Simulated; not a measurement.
# YHg: response to a displaced atom

YHg is deformed so: atom 1 (Y) moved by (0.141, 0.141, 0.000) Å. What stress and forces result, by LAPW, PAW and all-electron datasets made for the crystal?

Method: DFT PBE, scalar-relativistic.

## 1. The system as given

The structure is cubic, space group Pm-3m (No. 221). Conventional cell: a = 3.682 Å, b = 3.682 Å, c = 3.682 Å, α = 90.00°, β = 90.00°, γ = 90.00°. Y (site symmetry m-3m) is surrounded by 8 Hg at 3.19 Å. Hg (site symmetry m-3m) is surrounded by 8 Y at 3.19 Å.

Structure file:

```
Y Hg
1.0
     3.68200    0.00000    0.00000
     0.00000    3.68200    0.00000
     0.00000    0.00000    3.68200
Y Hg
1 1
Direct
  0.50000 0.50000 0.50000
  0.00000 0.00000 0.00000
```

Atoms are numbered in the order of the input: Y1, Hg2.

## 2. After the deformation

Space group Pm-3m before, Amm2 after.

## 3. Full-potential LAPW

Contents of input.yaml:

```yaml
crystal:
  lattice:
    - [3.682, 0.0, 0.0]
    - [0.0, 3.682, 0.0]
    - [0.0, 0.0, 3.682]
  atoms:
    - { symbol: "Y", position: [0.5384087452, 0.5384087452, 0.5] }
    - { symbol: Hg, position: [0.0, 0.0, 0.0] }
kpoints:
  mp_grid: { grid: [11, 11, 11] }
scf:
  occupations: { method: fermi_dirac, width: 0.08 }
hamiltonian:
  xc: pbe
  pseudopotentials: { kind: all_electron, lapw: { basis_error: 0.00025 } }
output:
  forces: true
  stress: true
  eigenvalues: true
```

Output, cut to the lines that bear on the results:

```text
LAPW: plane waves up to 7.793 Å⁻¹, error target 2.5e-4 eV per atom; small_component_spin mean_spin; Y in spheres of 1.447 Å, 29 of its electrons in bands, Dirac shells []; Hg in spheres of 1.581 Å, 34 of its electrons in bands, Dirac shells []
[...]
Pseudopotentials: kind: all_electron
Pseudopotential: Y, LAPW, valence charge 29, Koelling and Harmon's equation, gaussian nucleus
Pseudopotential: Hg, LAPW, valence charge 34, Koelling and Harmon's equation, gaussian nucleus
Functional definition: PBE
[...]
Crystal: 2 atoms, lattice volume = 49.917 Å³
Basis set: ecut = 231.3981778778822 eV, 389 PW (Γ), exchange–correlation at level 2
Bands: 38, of which v1, the nominal top of the filled ones, is band 32 counted from 1 (31 counted from 0)
Symmetry: 4 space group operations
Space group: Amm2 (ITA 38), of the structure as read, at distance tolerance 3.7e-5 Å
k-points: 216 of 1331 (time reversal used)
[...]
SCF iter   1: F=—  HF=-625950.548025 eV  |F-HF|=—  |Δ(HF+E_count)|=         —  Δρ=1.59e-2  dr2=1.39e-1  ethr=2.20e-4  ⟨swp⟩=2.9  Hψ=49480  notcnv=0
[...]
the basis was enlarged: its passes take 566.5 KiB over the memory plan, 1 of 1 planned eigensolver slots
[...]
SCF iter  10: F=-625950.180881 eV  HF=-625950.180881 eV  |F-HF|=1.89e-8  |Δ(HF+E_count)|=   8.96e-9  Δρ=6.80e-6  dr2=3.13e-8  ethr=3.92e-10  ⟨swp⟩=2.1  Hψ=24440  notcnv=0
[...]
SCF converged after 10 iterations
Free energy (F): -625950.180881 eV
[...]
E sigma→0 (E₀):  -625950.159385 eV
Entropy (-TS):   -0.042992 eV (-21.496 meV/atom)
Fermi energy:    16.341705 eV
[...]
--- Forces (eV/Å), atoms counted from 1 ---
  atom   1  Y     -0.36040509    -0.36040509     0.00000000
  atom   2  Hg     0.36040742     0.36040742     0.00000000
[...]
--- Stress (GPa, compression-positive) ---
        3.203057       0.705155       0.000000
        0.705155       3.203057       0.000000
        0.000000       0.000000       3.446379
  P = ⅓ Tr σ = 3.2842 GPa (32.842 kbar)
--- Band table (eV; the first three rows and the last of 216) ---
[...]
```

Wall time 2.6 min (1 thread, shared host).

Read from it: pressure 3.28 GPa; no gap; largest force 0.510 eV/Å.

## 4. Frozen-core PAW

Changes to input.yaml since step 3:

```diff
@@ -14,3 +14,3 @@
   xc: pbe
-  pseudopotentials: { kind: all_electron, lapw: { basis_error: 0.00025 } }
+  pseudopotentials: { kind: paw }
 output:
@@ -19 +19,2 @@
   eigenvalues: true
+  efg: { contact_densities: true }
```

Output, cut to the lines that bear on the results:

```text
Y, Hg: output.efg is read without spin–orbit coupling, which moves field gradients at and beside such atoms by some per cent and up to a factor of two; PAW files take it under magnetization.noncollinear and magnetization.spin_orbit
[...]
Pseudopotentials: kind: paw
Pseudopotential: Y, paw, valence charge 11, recommended cutoff 420 eV (normal)
Pseudopotential: Hg, paw, valence charge 20, recommended cutoff 420 eV (normal)
[... 1 set-up line as earlier in the session ...]
[...]
Crystal: 2 atoms, lattice volume = 49.917 Å³
Basis set: ecut = 420 eV, 949 PW (Γ), exchange–correlation on 50×50×50 points (8 copies of the dense FFT grid, shifted against one another)
Bands: 20, of which v1, the nominal top of the filled ones, is band 16 counted from 1 (15 counted from 0)
[... 2 set-up lines as earlier in the session ...]
[...]
  atom   2  Hg     0.36017305     0.36017305     0.00000000
[...]
--- Stress (GPa, compression-positive) ---
        3.205978       0.704763       0.000000
        0.704763       3.205978       0.000000
        0.000000       0.000000       3.449386
  P = ⅓ Tr σ = 3.2871 GPa (32.871 kbar)
--- PAW observables at the nuclei: V_zz in 10²¹ V/m², potentials from the cell's mean, atoms counted from 1 ---
  atom   1  Y  V_zz =    +0.033457   η = 0.8516   by run symmetry: allowed
            electrostatic potential = -5719.445183 V   contact ρ = 443898.543425 e/Å³
  atom   2  Hg V_zz =    -2.273307   η = 0.6915   by run symmetry: allowed
            electrostatic potential = -16793.512833 V   contact ρ = 14129580.113294 e/Å³
--- Band table (eV; the first three rows and the last of 216) ---
  k-point 0: bands = ["-101.5884", "-50.0003", "-49.9983", "-49.9880", "-29.2249", "-9.1244", "-9.1227", "-9.1119", "5.9417", "6.0828", "6.1012", "6.6500", "6.6845", "6.6867", "14.0840", "14.1573", "17.6472", "17.6724", "17.6949", "18.4388"]
[...]
```

Run time: 19 s. Hardware: 1 thread, shared host.

Result: pressure 3.29 GPa; no gap; largest force 0.509 eV/Å; Vzz Y1 0.03 (η = 0.85), Hg2 -2.27 (η = 0.69) (10²¹ V/m²).

## 5. Datasets made for this crystal

Changes to input.yaml since step 4:

```diff
@@ -14,3 +14,3 @@
   xc: pbe
-  pseudopotentials: { kind: paw }
+  pseudopotentials: { kind: all_electron, datasets: crystal }
 output:
```

Output, cut to the lines that bear on the results:

```text
[...]
band count auto-derived: 17 (N_el = 23.0; filled up to band 12; 16 by the electrons, moments and atoms)
Y, Hg: output.efg is read without spin–orbit coupling, which moves field gradients at and beside such atoms by some per cent and up to a factor of two; PAW files take it under magnetization.noncollinear and magnetization.spin_orbit
[...]
[... 1 set-up line as earlier in the session ...]
Pseudopotential: Y, paw, valence charge 11, recommended cutoff 260 eV (normal), Koelling and Harmon's equation, gaussian nucleus
Pseudopotential: Hg, paw, valence charge 20, recommended cutoff 260 eV (normal), Koelling and Harmon's equation, gaussian nucleus
[... 1 set-up line as earlier in the session ...]
[...]
Crystal: 2 atoms, lattice volume = 49.917 Å³
Basis set: ecut = 260 eV, 461 PW (Γ), exchange–correlation on 40×40×40 points (8 copies of the dense FFT grid, shifted against one another)
[...]
  atom   2  Hg     0.36048019     0.36048019     0.00000000
[...]
--- Stress (GPa, compression-positive) ---
        3.202991       0.705306       0.000000
        0.705306       3.202991       0.000000
        0.000000       0.000000       3.446348
  P = ⅓ Tr σ = 3.2841 GPa (32.841 kbar)
  It holds what live shells' own plane waves past their cutoff add
--- PAW observables at the nuclei: V_zz in 10²¹ V/m², potentials from the cell's mean, atoms counted from 1 ---
  atom   1  Y  V_zz =    +0.030104   η = 0.6859   by run symmetry: allowed
            electrostatic potential = -5719.400592 V   contact ρ = 443967.535551 e/Å³
  atom   2  Hg V_zz =    -2.268147   η = 0.6912   by run symmetry: allowed
            electrostatic potential = -16793.496120 V   contact ρ = 14120858.062166 e/Å³
--- Band table (eV; the first three rows and the last of 216) ---
  k-point 0: bands = ["-26.7843", "-6.6836", "-6.6820", "-6.6712", "8.3829", "8.5237", "8.5418", "9.0918", "9.1259", "9.1280", "16.5249", "16.5983", "20.0884", "20.1135", "20.1362"]
[...]
```

Wall time 54 s (1 thread, shared host).

This run gives: pressure 3.28 GPa; no gap; largest force 0.510 eV/Å; Vzz Y1 0.03 (η = 0.69), Hg2 -2.27 (η = 0.69) (10²¹ V/m²).

## 6. Side by side

Stress (GPa, compression positive):

```
          method    xx    yy    zz    yz    xz    xy
            LAPW  3.20  3.20  3.45  0.00  0.00  0.71
             PAW  3.21  3.21  3.45  0.00  0.00  0.70
crystal datasets  3.20  3.20  3.45  0.00  0.00  0.71
```

Forces (eV/Å):

```
atom  LAPW x  LAPW y  LAPW z   PAW x   PAW y  PAW z  crystal datasets x  crystal datasets y  crystal datasets z
  Y1  -0.360  -0.360   0.000  -0.360  -0.360  0.000              -0.360              -0.360               0.000
 Hg2   0.360   0.360   0.000   0.360   0.360  0.000               0.360               0.360               0.000
```

```
          method  pressure (GPa)  largest force (eV/Å)  Vzz Y1 (10²¹ V/m²)  Vzz Hg2 (10²¹ V/m²)  SCF cycles, all passes     time
            LAPW            3.28                 0.510                   –                    –                      10  2.6 min
             PAW            3.29                 0.509                0.03                -2.27                       6     19 s
crystal datasets            3.28                 0.510                0.03                -2.27                       9     54 s
```

## 7. Outcome

```
                                 quantity                                           value
                                 pressure  LAPW 3.28, PAW 3.29, crystal datasets 3.28 GPa
largest shear or deviatoric stress (LAPW)                                        0.71 GPa
               force on Y1 along the move                                     -0.510 eV/Å
```

Y1 feels a force against its move, a stiffness of 2.55 eV/Å² with all periodic images moving together. No run of the undeformed cell stands beside it, so the pressure holds what the given cell had before the change. PAW: stress within 0.01 GPa of LAPW, forces within 1 meV/Å. Crystal datasets: stress within 0.01 GPa of LAPW, forces within 1 meV/Å. Spin-orbit coupling is left out, though the cell holds Hg; in elements this heavy it can shift bands and gaps by tenths of an eV.
